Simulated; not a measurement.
# CH4InOS radical: inputs that go wrong

3 inputs were typed for CH4InOS radical. Each is run as it stands; the log then has to tell whether the result can be used.

The runs use an electronic-structure code, Gaussian basis; the settings change from run to run.

**1. The geometry**

The structure was relaxed beforehand with PBE0-D4 in a triple-zeta def2 set. In takes a core potential in def2 sets; no spin-orbit term is included.

SMILES `C[O][In][SH]`, 8 atoms, charge 0, spin multiplicity 2.

Atoms are counted from 1 here; the program's logs count them from 0.

Bond lengths: C1–O2 1.397 Å, C1–H5 1.098 Å, C1–H6 1.098 Å, C1–H7 1.097 Å, O2–In3 2.010 Å, In3–S4 2.432 Å, S4–H8 1.347 Å. Angles: O2–C1–H5 112.8°, O2–C1–H6 112.8°, O2–C1–H7 108.3°, H5–C1–H6 107.9°, H5–C1–H7 107.3°, H6–C1–H7 107.3°, C1–O2–In3 128.3°, O2–In3–S4 109.3°, In3–S4–H8 89.3°.

**2. Try 1**

The input, in.yaml:

```yaml
crystal:
  periodic: [false, false, false]
  atoms:
    - {symbol: C, position_ang: [0.651417, 1.405027, -0.080954]}
    - {symbol: O, position_ang: [0.251856, 0.071139, 0.034855]}
    - {symbol: In, position_ang: [-1.591160, -0.701340, -0.183101]}
    - {symbol: S, position_ang: [-1.499976, -3.105884, 0.168163]}
    - {symbol: H, position_ang: [0.469719, 1.819089, -1.081639]}
    - {symbol: H, position_ang: [0.162126, 2.061602, 0.650722]}
    - {symbol: H, position_ang: [1.731128, 1.458013, 0.103338]}
    - {symbol: H, position_ang: [-0.175110, -3.007637, 0.388615]}
basis:
  gaussian: {orbitals: def2-SVPD, nuclear_model: gaussian}
magnetization: {spin_polarized: true, initial_magnetization: 1}
hamiltonian: {xc: {name: PBE0}, dispersion: d4}
output: {forces: true}
```

Launch:

```
> dft run in.yaml --threads 4 --pin off --events-out ev --progress --plain --max-ram 10444MiB
```

The log of the run, shortened:

```text
Functional definition: PBE0
  name "PBE0"
  cite "Adamo & Barone, J. Chem. Phys. 110, 6158 (1999) doi:10.1063/1.478522"
  cite "Perdew, Burke & Ernzerhof, Phys. Rev. Lett. 77, 3865 (1996) doi:10.1103/PhysRevLett.77.3865"
  parent pbe
[...]
1414 factors; integrals over basis functions are off by at most 1.3e-3 eV
[...]
mean field -19146.06484520 eV, -703.6049053922 hartree, gradient 4.8e-5 eV, S^2 0.755339; 0 other end points of the search recorded, 0 dependent functions left out
[...]
reference -19146.06488421 eV, -703.6049068258 hartree; 28, 27 occupied and 106, 107 virtual orbitals, 1414 factors
Total energy: -19146.20420887 eV, -703.6100269126 hartree
Atom 0 at     0.651417     1.405027    -0.080954 Å, force    -0.063549    -0.287156     0.029386 eV/Å
Atom 1 at     0.251856     0.071139     0.034855 Å, force     0.366399     0.240088     0.030984 eV/Å
Atom 2 at    -1.591160    -0.701340    -0.183101 Å, force    -0.408339     0.134476    -0.090938 eV/Å
Atom 3 at    -1.499976    -3.105884     0.168163 Å, force    -0.222215    -0.319874     0.005364 eV/Å
Atom 4 at     0.469719     1.819089    -1.081639 Å, force    -0.038536     0.080172    -0.216762 eV/Å
Atom 5 at     0.162126     2.061602     0.650722 Å, force    -0.105337     0.133260     0.161084 eV/Å
Atom 6 at     1.731128     1.458013     0.103338 Å, force     0.229381     0.019362     0.038056 eV/Å
Atom 7 at    -0.175110    -3.007637     0.388615 Å, force     0.242195    -0.000328     0.042827 eV/Å
Dipole moment:    -0.171588     0.451291    -0.093289 e Å
```

It took 1.4 s on 4 threads of AMD EPYC 9R45, shared host.

The program accepted this input and the run converged.

**3. Try 2**

The input, in.yaml:

```yaml
crystal:
  periodic: [false, false, false]
  atoms:
    - {symbol: C, position_ang: [0.651417, 1.405027, -0.080954]}
    - {symbol: O, position_ang: [0.251856, 0.071139, 0.034855]}
    - {symbol: In, position_ang: [-1.591160, -0.701340, -0.183101]}
    - {symbol: S, position_ang: [-1.499976, -3.105884, 0.168163]}
    - {symbol: H, position_ang: [0.469719, 1.819089, -1.081639]}
    - {symbol: H, position_ang: [0.162126, 2.061602, 0.650722]}
    - {symbol: H, position_ang: [1.731128, 1.458013, 0.103338]}
    - {symbol: H, position_ang: [-0.175110, -3.007637, 0.388615]}
basis:
  gaussian: {orbitals: STO-3G, point_charges: [{charge: 0.50, position_ang: [5.706, -0.789, -0.408]}]}
magnetization: {spin_polarized: true, initial_magnetization: 1}
hamiltonian: {xc: {name: B2PLYP}}
charge: 1
output: {forces: true}
```

Launched as before.

The log of the run:

```text
Error: YAML parse error: error: line 16 column 1: unknown field `charge`, expected one of crystal, accuracy, basis, kpoints, hamiltonian, magnetization, projection, total_charge, correlation, batch, efield, external_charges, scf, relax, neb, saddle, md, ramp, phonons, dielectric, real_time, elastic, magnetic_configurations, gw, evaluate, workflow, output, checkpoint, execution
  --> <input>:16:1
   |
14 | magnetization: {spin_polarized: true, initial_magnetization: 1}
15 | hamiltonian: {xc: {name: B2PLYP}}
16 | charge: 1
   | ^ unknown field `charge`, expected one of crystal, accuracy, basis, kpoints, hamiltonian, magnetization, projection, total_charge, correlation, batch, efield, external_charges, scf, relax, neb, saddle, md, ramp, phonons, dielectric, real_time, elastic, magnetic_configurations, gw, evaluate, workflow, output, checkpoint, execution
17 | output: {forces: true}
   |
```

Run time: 0.05 s. Hardware: 4 threads of AMD EPYC 9R45, shared host.

Diagnosis: Refused before any calculation. The input holds a key that doesn't belong there. 

**4. Try 3**

The input, in.yaml:

```yaml
crystal:
  periodic: [false, false, false]
  atoms:
    - {symbol: C, position_ang: [0.592449, 1.371493, -0.135963]}
    - {symbol: O, position_ang: [0.290057, -0.019996, 0.036402]}
    - {symbol: In, position_ang: [-1.489515, -0.685721, -0.110329]}
    - {symbol: S, position_ang: [-1.604667, -3.210794, 0.018704]}
    - {symbol: H, position_ang: [0.406941, 1.714187, -1.132586]}
    - {symbol: H, position_ang: [0.095765, 1.978873, 0.609421]}
    - {symbol: H, position_ang: [1.733909, 1.506600, 0.073649]}
    - {symbol: H, position_ang: [-0.372330, -2.986538, 0.458563]}
basis:
  gaussian: {orbitals: STO-3G}
total_charge: 3
magnetization: {spin_polarized: true, initial_magnetization: 0}
hamiltonian: {xc: {name: BLYP}, dispersion: d3bjatm}
```

Launched as before.

The log of the run, shortened:

```text
Functional definition: BLYP
  name "BLYP"
  cite "Becke, Phys. Rev. A 38, 3098 (1988) doi:10.1103/PhysRevA.38.3098"
  cite "Lee, Yang & Parr, Phys. Rev. B 37, 785 (1988) doi:10.1103/PhysRevB.37.785"
[...]
661 factors; integrals over basis functions are off by at most 6.6e-5 eV
[...]
mean field -168474.76576851 eV, -6191.3334456951 hartree, gradient 3.2e-6 eV, S^2 0.970389; 7 other end points of the search recorded, 0 dependent functions left out
reference -168474.76604736 eV, -6191.3334559425 hartree; 40, 40 occupied and 10, 10 virtual orbitals, 661 factors
Total energy: -168475.12055227 eV, -6191.3464837578 hartree
```

Wall time 1.6 s (4 threads of AMD EPYC 9R45, shared host).

**Diagnosis.** The run converged, but a converged run isn't a right one. The charge is far from anything that the molecule holds. The typed spin has to follow the charge. Its coordinates are also moved off the relaxed structure (shortest distance 1.07 Å, against 1.10 Å), and have to be restored too. It asks for charge +3; the species has 0. Its energy belongs to another ion. Cure: type the charge that the molecule really has.

**5. Summary**

```
try           level      ended                                                    cause    time
  1  PBE0/def2-SVPD  converged                                                            1.4 s
  2   B2PLYP/STO-3G    refused          the input holds a key that doesn't belong there  0.05 s
  3     BLYP/STO-3G  converged  the charge is far from anything that the molecule holds   1.6 s
```

In words: 2 converged, 1 refused. A refusal costs next to no computing time. The dangerous case is the input that converges on a wrong geometry, charge, spin, basis or grid: often only a look at the input shows it.
